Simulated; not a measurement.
# HfO2: relaxing cell and atoms, relaxing the atoms and single point, part 2 of 2

Aim: for HfO2, 8 runs in a chain (relaxing cell and atoms, relaxing the atoms and single point).

DFT PBEsol, scalar-relativistic, plane waves, PAW.

### 5 Single point

It takes the final geometry of step 2: the geometry is taken 0.0625 of the way to that of another step.

Contents of input.yaml:

```yaml
crystal:
  lattice:
    - [5.2282430506, 0.0, 0.0]
    - [0.0, 5.0173677314, 0.0]
    - [0.0, 0.0, 5.041336333]
  atoms:
    - { symbol: Hf, position: [0.032897825, 0.2653569893, 0.2421298397] }
    - { symbol: Hf, position: [0.467102175, 0.2653569893, 0.7421298397] }
    - { symbol: Hf, position: [0.532897825, 0.7346430107, 0.2421298397] }
    - { symbol: Hf, position: [0.967102175, 0.7346430107, 0.7421298397] }
    - { symbol: O, position: [0.3616109803, 0.0647013243, 0.3868837139] }
    - { symbol: O, position: [0.1383890197, 0.0647013243, 0.8868837139] }
    - { symbol: O, position: [0.7275955654, 0.4666978572, 0.4977364464] }
    - { symbol: O, position: [0.7724044346, 0.4666978572, 0.9977364464] }
    - { symbol: O, position: [0.2724044346, 0.5333021428, 0.9977364464] }
    - { symbol: O, position: [0.2275955654, 0.5333021428, 0.4977364464] }
    - { symbol: O, position: [0.8616109803, 0.9352986757, 0.3868837139] }
    - { symbol: O, position: [0.6383890197, 0.9352986757, 0.8868837139] }
scf:
  occupations: { method: fixed }
output:
  forces: true
  polarization: {}
hamiltonian:
  xc: pbesol
kpoints:
  mp_grid: { grid: [4, 4, 6] }
```

Command:

```console
$ dft run input.yaml --threads 8 --pin off --max-ram 16384MiB --backend cpu --events-out ev --progress --plain --runs-dir out
```

Standard output (excerpt; [...] marks lines left out):

```text
Warning: RAYON_NUM_THREADS=8 ignored (pool sized by the plan → 8); use --threads N
[...]
Pseudopotentials: kind: paw
Pseudopotential: Hf, paw, valence charge 26, recommended cutoff 420 eV (normal), Hf.paw
Pseudopotential: O, paw, valence charge 6, recommended cutoff 420 eV (normal), O.paw
Functional definition: PBEsol
[...]
Crystal: 12 atoms, lattice volume = 132.244 Å³
Basis set: ecut = 420 eV, 2597 PW (Γ), exchange–correlation on 72×72×72 points (8 copies of the dense FFT grid, shifted against one another)
Bands: 92, of which v1, the nominal top of the filled ones, is band 76 counted from 1 (75 counted from 0)
Symmetry: 4 space group operations
Space group: Pca21 (ITA 29), of the structure as read, at distance tolerance 5.1e-5 Å
k-points: 36 of 96 (time reversal used)
[...]
--- Band table (eV; the first three rows and the last of 36) ---
[...]
--- Formal polarisation (Berry phase): one branch of a lattice of values; only differences between neighbouring runs are physical ---
  axis  mesh            electronic          ionic      p = total  spread (rad)  least overlap  resolved gap  δp at fixed H ≤   (phases in cycles; p mod 2; gap in eV; gap and δp judge the states as solved, not the mesh's step, its correction or the SCF's stop)
  b1    4×4×6          -0.00000000    76.00000000    76.00000000      0.000000         0.9382        4.6637           1.4e-5
  b2    4×4×6          -0.00000000    76.00000000    76.00000000      0.000000         0.9249        4.6637           1.5e-5
  b3    4×4×6           0.36034627    84.41238718    84.77273344      0.073093         0.9651        4.6637           1.4e-5
  quantum along a1:   0.07906939 e/Å² =   126.683130 µC/cm²
  quantum along a2:   0.07588022 e/Å² =   121.573508 µC/cm²
  quantum along a3:   0.07624270 e/Å² =   122.154280 µC/cm²
  P = (  3.00463684,   2.88344818,   3.23165124) e/Å² = ( 4813.958935,  4619.793301,  5177.676108) µC/cm²  (mod the quanta)
```

Wall time 4.9 s (8 threads of AMD EPYC 9R45 (Zen 5), shared host); peak memory 1.1 GiB.

### 6 Single point

It takes the final geometry of step 2: the geometry is taken 0.125 of the way to that of another step.

Contents of input.yaml:

```yaml
crystal:
  lattice:
    - [5.2282430506, 0.0, 0.0]
    - [0.0, 5.0173677314, 0.0]
    - [0.0, 0.0, 5.041336333]
  atoms:
    - { symbol: Hf, position: [0.0328979333, 0.2631632784, 0.2419682795] }
    - { symbol: Hf, position: [0.4671020667, 0.2631632784, 0.7419682795] }
    - { symbol: Hf, position: [0.5328979333, 0.7368367216, 0.2419682795] }
    - { symbol: Hf, position: [0.9671020667, 0.7368367216, 0.7419682795] }
    - { symbol: O, position: [0.3552411533, 0.0577018062, 0.3938390052] }
    - { symbol: O, position: [0.1447588467, 0.0577018062, 0.8938390052] }
    - { symbol: O, position: [0.7212206355, 0.4736990292, 0.5046927153] }
    - { symbol: O, position: [0.7787793645, 0.4736990292, 1.0046927153] }
    - { symbol: O, position: [0.2787793645, 0.5263009708, 1.0046927153] }
    - { symbol: O, position: [0.2212206355, 0.5263009708, 0.5046927153] }
    - { symbol: O, position: [0.8552411533, 0.9422981938, 0.3938390052] }
    - { symbol: O, position: [0.6447588467, 0.9422981938, 0.8938390052] }
scf:
  occupations: { method: fixed }
output:
  forces: true
  polarization: {}
hamiltonian:
  xc: pbesol
kpoints:
  mp_grid: { grid: [4, 4, 6] }
```

Command:

```console
$ dft run input.yaml --threads 8 --pin off --max-ram 16384MiB --backend cpu --events-out ev --progress --plain --runs-dir out
```

Standard output (excerpt; [...] marks lines left out):

```text
[...]
NSCF: frozen V_eff on 39 k-points
SCF converged after 8 iterations
Free energy (F): -66900.746865 eV
[...]
E sigma→0 (E₀):  -66900.746865 eV
Fermi energy:    14.929565 eV
[...]
--- Forces (eV/Å), atoms counted from 1 ---
  atom   1  Hf    -0.06278173     0.37288650     0.26363952
  atom   2  Hf     0.06278173     0.37288650     0.26363952
  atom   3  Hf    -0.06278173    -0.37288650     0.26363952
  atom   4  Hf     0.06278173    -0.37288650     0.26363952
  atom   5  O      0.18682444     0.17507214     0.18343712
  atom   6  O     -0.18682444     0.17507214     0.18343712
  atom   7  O      0.07080602    -0.18541615    -0.44704671
  atom   8  O     -0.07080602    -0.18541615    -0.44704671
[...]
--- Band table (eV; the first three rows and the last of 36) ---
[...]
--- Formal polarisation (Berry phase): one branch of a lattice of values; only differences between neighbouring runs are physical ---
  axis  mesh            electronic          ionic      p = total  spread (rad)  least overlap  resolved gap  δp at fixed H ≤   (phases in cycles; p mod 2; gap in eV; gap and δp judge the states as solved, not the mesh's step, its correction or the SCF's stop)
  b1    4×4×6          -0.00000000    76.00000000    76.00000000      0.000000         0.9387        4.7772           1.4e-5
  b2    4×4×6           0.00000000    76.00000000    76.00000000      0.000000         0.9238        4.7772           1.5e-5
  b3    4×4×6          -0.07036759    84.72946236    84.65909477      0.077851         0.9634        4.7772           1.4e-5
  quantum along a1:   0.07906939 e/Å² =   126.683130 µC/cm²
  quantum along a2:   0.07588022 e/Å² =   121.573508 µC/cm²
  quantum along a3:   0.07624270 e/Å² =   122.154280 µC/cm²
  P = (  3.00463684,   2.88344818,   3.22731918) e/Å² = ( 4813.958935,  4619.793301,  5170.735383) µC/cm²  (mod the quanta)
```

Wall time 5.6 s (8 threads of AMD EPYC 9R45 (Zen 5), shared host); peak memory 1.1 GiB.

### 7 Single point

It takes the final geometry of step 2: the geometry is taken 0.1875 of the way to that of another step.

Contents of input.yaml:

```yaml
crystal:
  lattice:
    - [5.2282430506, 0.0, 0.0]
    - [0.0, 5.0173677314, 0.0]
    - [0.0, 0.0, 5.041336333]
  atoms:
    - { symbol: Hf, position: [0.0328980415, 0.2609695675, 0.2418067193] }
    - { symbol: Hf, position: [0.4671019585, 0.2609695675, 0.7418067193] }
    - { symbol: Hf, position: [0.5328980415, 0.7390304325, 0.2418067193] }
    - { symbol: Hf, position: [0.9671019585, 0.7390304325, 0.7418067193] }
    - { symbol: O, position: [0.3488713264, 0.0507022882, 0.4007942966] }
    - { symbol: O, position: [0.1511286736, 0.0507022882, 0.9007942966] }
    - { symbol: O, position: [0.7148457055, 0.4807002013, 0.5116489842] }
    - { symbol: O, position: [0.7851542945, 0.4807002013, 1.0116489842] }
    - { symbol: O, position: [0.2851542945, 0.5192997987, 1.0116489842] }
    - { symbol: O, position: [0.2148457055, 0.5192997987, 0.5116489842] }
    - { symbol: O, position: [0.8488713264, 0.9492977118, 0.4007942966] }
    - { symbol: O, position: [0.6511286736, 0.9492977118, 0.9007942966] }
scf:
  occupations: { method: fixed }
output:
  forces: true
  polarization: {}
hamiltonian:
  xc: pbesol
kpoints:
  mp_grid: { grid: [4, 4, 6] }
```

Command:

```console
$ dft run input.yaml --threads 8 --pin off --max-ram 16384MiB --backend cpu --events-out ev --progress --plain --runs-dir out
```

Standard output (excerpt; [...] marks lines left out):

```text
[...]
NSCF: frozen V_eff on 39 k-points
SCF converged after 8 iterations
Free energy (F): -66900.593394 eV
[...]
E sigma→0 (E₀):  -66900.593394 eV
Fermi energy:    14.902998 eV
[...]
--- Forces (eV/Å), atoms counted from 1 ---
  atom   1  Hf    -0.03541544     0.44196685     0.30648108
  atom   2  Hf     0.03541544     0.44196685     0.30648108
  atom   3  Hf    -0.03541544    -0.44196685     0.30648108
  atom   4  Hf     0.03541544    -0.44196685     0.30648108
  atom   5  O      0.24282431     0.22594773     0.28728279
  atom   6  O     -0.24282431     0.22594773     0.28728279
  atom   7  O      0.05570869    -0.20049850    -0.59374104
  atom   8  O     -0.05570869    -0.20049850    -0.59374104
[...]
--- Band table (eV; the first three rows and the last of 36) ---
[...]
--- Formal polarisation (Berry phase): one branch of a lattice of values; only differences between neighbouring runs are physical ---
  axis  mesh            electronic          ionic      p = total  spread (rad)  least overlap  resolved gap  δp at fixed H ≤   (phases in cycles; p mod 2; gap in eV; gap and δp judge the states as solved, not the mesh's step, its correction or the SCF's stop)
  b1    4×4×6          -0.00000000    76.00000000    76.00000000      0.000000         0.9391        4.9115           1.4e-5
  b2    4×4×6           0.00000000    76.00000000    76.00000000      0.000000         0.9229        4.9115           1.4e-5
  b3    4×4×6          -0.49938855    85.04653755    84.54714899      0.079072         0.9618        4.9115           1.4e-5
  quantum along a1:   0.07906939 e/Å² =   126.683130 µC/cm²
  quantum along a2:   0.07588022 e/Å² =   121.573508 µC/cm²
  quantum along a3:   0.07624270 e/Å² =   122.154280 µC/cm²
  P = (  3.00463684,   2.88344818,   3.22305166) e/Å² = ( 4813.958935,  4619.793301,  5163.898055) µC/cm²  (mod the quanta)
```

Wall time 4.9 s (8 threads of AMD EPYC 9R45 (Zen 5), shared host); peak memory 1.1 GiB.

### 8 Single point

It takes the final geometry of step 2: the geometry is taken 0.25 of the way to that of another step.

Contents of input.yaml:

```yaml
crystal:
  lattice:
    - [5.2282430506, 0.0, 0.0]
    - [0.0, 5.0173677314, 0.0]
    - [0.0, 0.0, 5.041336333]
  atoms:
    - { symbol: Hf, position: [0.0328981498, 0.2587758566, 0.2416451591] }
    - { symbol: Hf, position: [0.4671018502, 0.2587758566, 0.7416451591] }
    - { symbol: Hf, position: [0.5328981498, 0.7412241434, 0.2416451591] }
    - { symbol: Hf, position: [0.9671018502, 0.7412241434, 0.7416451591] }
    - { symbol: O, position: [0.3425014994, 0.0437027701, 0.4077495879] }
    - { symbol: O, position: [0.1574985006, 0.0437027701, 0.9077495879] }
    - { symbol: O, position: [0.7084707756, 0.4877013734, 0.518605253] }
    - { symbol: O, position: [0.7915292244, 0.4877013734, 1.018605253] }
    - { symbol: O, position: [0.2915292244, 0.5122986266, 1.018605253] }
    - { symbol: O, position: [0.2084707756, 0.5122986266, 0.518605253] }
    - { symbol: O, position: [0.8425014994, 0.9562972299, 0.4077495879] }
    - { symbol: O, position: [0.6574985006, 0.9562972299, 0.9077495879] }
scf:
  occupations: { method: fixed }
output:
  forces: true
  polarization: {}
hamiltonian:
  xc: pbesol
kpoints:
  mp_grid: { grid: [4, 4, 6] }
```

Command:

```console
$ dft run input.yaml --threads 8 --pin off --max-ram 16384MiB --backend cpu --events-out ev --progress --plain --runs-dir out
```

Standard output (excerpt; [...] marks lines left out):

```text
Warning: RAYON_NUM_THREADS=8 ignored (pool sized by the plan → 8); use --threads N
[...]
[... 4 set-up lines as earlier in the session ...]
[...]
Crystal: 12 atoms, lattice volume = 132.244 Å³
Basis set: ecut = 420 eV, 2597 PW (Γ), exchange–correlation on 72×72×72 points (8 copies of the dense FFT grid, shifted against one another)
Bands: 92, of which v1, the nominal top of the filled ones, is band 76 counted from 1 (75 counted from 0)
[... 2 set-up lines as earlier in the session ...]
k-points: 36 of 96 (time reversal used)
[...]
--- Band table (eV; the first three rows and the last of 36) ---
[...]
--- Formal polarisation (Berry phase): one branch of a lattice of values; only differences between neighbouring runs are physical ---
  axis  mesh            electronic          ionic      p = total  spread (rad)  least overlap  resolved gap  δp at fixed H ≤   (phases in cycles; p mod 2; gap in eV; gap and δp judge the states as solved, not the mesh's step, its correction or the SCF's stop)
  b1    4×4×6           0.00000000    76.00000000    76.00000000      0.000000         0.9396        5.0290           1.5e-5
  b2    4×4×6           0.00000000    76.00000000    76.00000000      0.000000         0.9221        5.0290           1.4e-5
  b3    4×4×6          -0.92719571    85.36361273    84.43641702      0.074832         0.9603        5.0290           1.4e-5
  quantum along a1:   0.07906939 e/Å² =   126.683130 µC/cm²
  quantum along a2:   0.07588022 e/Å² =   121.573508 µC/cm²
  quantum along a3:   0.07624270 e/Å² =   122.154280 µC/cm²
  P = (  3.00463684,   2.88344818,   3.21883040) e/Å² = ( 4813.958935,  4619.793301,  5157.134862) µC/cm²  (mod the quanta)
```

Wall time 4.9 s (8 threads of AMD EPYC 9R45 (Zen 5), shared host); peak memory 1.1 GiB.

### 9 Single point

It takes the final geometry of step 2: the geometry is taken 0.3125 of the way to that of another step.

Contents of input.yaml:

```yaml
crystal:
  lattice:
    - [5.2282430506, 0.0, 0.0]
    - [0.0, 5.0173677314, 0.0]
    - [0.0, 0.0, 5.041336333]
  atoms:
    - { symbol: Hf, position: [0.032898258, 0.2565821457, 0.2414835989] }
    - { symbol: Hf, position: [0.467101742, 0.2565821457, 0.7414835989] }
    - { symbol: Hf, position: [0.532898258, 0.7434178543, 0.2414835989] }
    - { symbol: Hf, position: [0.967101742, 0.7434178543, 0.7414835989] }
    - { symbol: O, position: [0.3361316725, 0.036703252, 0.4147048792] }
    - { symbol: O, position: [0.1638683275, 0.036703252, 0.9147048792] }
    - { symbol: O, position: [0.7020958456, 0.4947025454, 0.5255615219] }
    - { symbol: O, position: [0.7979041544, 0.4947025454, 1.0255615219] }
    - { symbol: O, position: [0.2979041544, 0.5052974546, 1.0255615219] }
    - { symbol: O, position: [0.2020958456, 0.5052974546, 0.5255615219] }
    - { symbol: O, position: [0.8361316725, 0.963296748, 0.4147048792] }
    - { symbol: O, position: [0.6638683275, 0.963296748, 0.9147048792] }
scf:
  occupations: { method: fixed }
output:
  forces: true
  polarization: {}
hamiltonian:
  xc: pbesol
kpoints:
  mp_grid: { grid: [4, 4, 6] }
```

Command:

```console
$ dft run input.yaml --threads 8 --pin off --max-ram 16384MiB --backend cpu --events-out ev --progress --plain --runs-dir out
```

Standard output (excerpt; [...] marks lines left out):

```text
[...]
NSCF: frozen V_eff on 39 k-points
SCF converged after 8 iterations
Free energy (F): -66900.276669 eV
[...]
E sigma→0 (E₀):  -66900.276669 eV
Fermi energy:    14.858596 eV
[...]
--- Forces (eV/Å), atoms counted from 1 ---
  atom   1  Hf     0.06239594     0.38587768     0.25879789
  atom   2  Hf    -0.06239594     0.38587768     0.25879789
  atom   3  Hf     0.06239594    -0.38587768     0.25879789
  atom   4  Hf    -0.06239594    -0.38587768     0.25879789
  atom   5  O      0.28192453     0.24919483     0.49424737
  atom   6  O     -0.28192453     0.24919483     0.49424737
  atom   7  O     -0.02883511    -0.12081858    -0.75303866
  atom   8  O      0.02883511    -0.12081858    -0.75303866
[...]
--- Band table (eV; the first three rows and the last of 36) ---
[...]
--- Formal polarisation (Berry phase): one branch of a lattice of values; only differences between neighbouring runs are physical ---
  axis  mesh            electronic          ionic      p = total  spread (rad)  least overlap  resolved gap  δp at fixed H ≤   (phases in cycles; p mod 2; gap in eV; gap and δp judge the states as solved, not the mesh's step, its correction or the SCF's stop)
  b1    4×4×6           0.00000000    76.00000000    76.00000000      0.000000         0.9400        5.1079           1.4e-5
  b2    4×4×6           0.00000000    76.00000000    76.00000000      0.000000         0.9216        5.1079           1.4e-5
  b3    4×4×6           0.64587474    85.68068791    86.32656266      0.064115         0.9589        5.1079           1.4e-5
  quantum along a1:   0.07906939 e/Å² =   126.683130 µC/cm²
  quantum along a2:   0.07588022 e/Å² =   121.573508 µC/cm²
  quantum along a3:   0.07624270 e/Å² =   122.154280 µC/cm²
  P = (  3.00463684,   2.88344818,   3.29088531) e/Å² = ( 4813.958935,  4619.793301,  5272.579552) µC/cm²  (mod the quanta)
```

Wall time 4.9 s (8 threads of AMD EPYC 9R45 (Zen 5), shared host); peak memory 1.1 GiB.

### 10 Results

What follows sums up all 2 parts.

| step | k mesh | volume (Å³/atom) | pressure (GPa) | energy above the lowest (meV/atom) | gap on the mesh (eV) | time |
| --- | --- | --- | --- | --- | --- | --- |
| 2 | 4×4×4 | 11.02 | 0.0 | 0.0 | 4.38 | 11 s |
| 3 | 4×4×4 | 11.02 | 0.0 | 0.0 | 4.38 | 8.9 s |
| 4 | 4×4×6 | 11.02 | n/a | 0.0 | 4.34 | 5 s |
| 5 | 4×4×6 | 11.02 | n/a | 3.8 | 4.42 | 4.9 s |
| 6 | 4×4×6 | 11.02 | n/a | 13.4 | 4.52 | 5.6 s |
| 7 | 4×4×6 | 11.02 | n/a | 26.2 | 4.63 | 4.9 s |
| 8 | 4×4×6 | 11.02 | n/a | 39.9 | 4.73 | 4.9 s |
| 9 | 4×4×6 | 11.02 | n/a | 52.6 | 4.84 | 4.9 s |

```
            quantity                                                                      value
relaxed cell, step 2  a = 5.228 Å, b = 5.017 Å, c = 5.041 Å, α = 90.00°, β = 90.00°, γ = 90.00°
```

In words: These runs have no spin-orbit coupling; with Hf it would split and shift bands.

The gaps are Kohn-Sham values of a semilocal functional, not quasiparticle or optical gaps. Such gaps usually fall short of the measured ones.
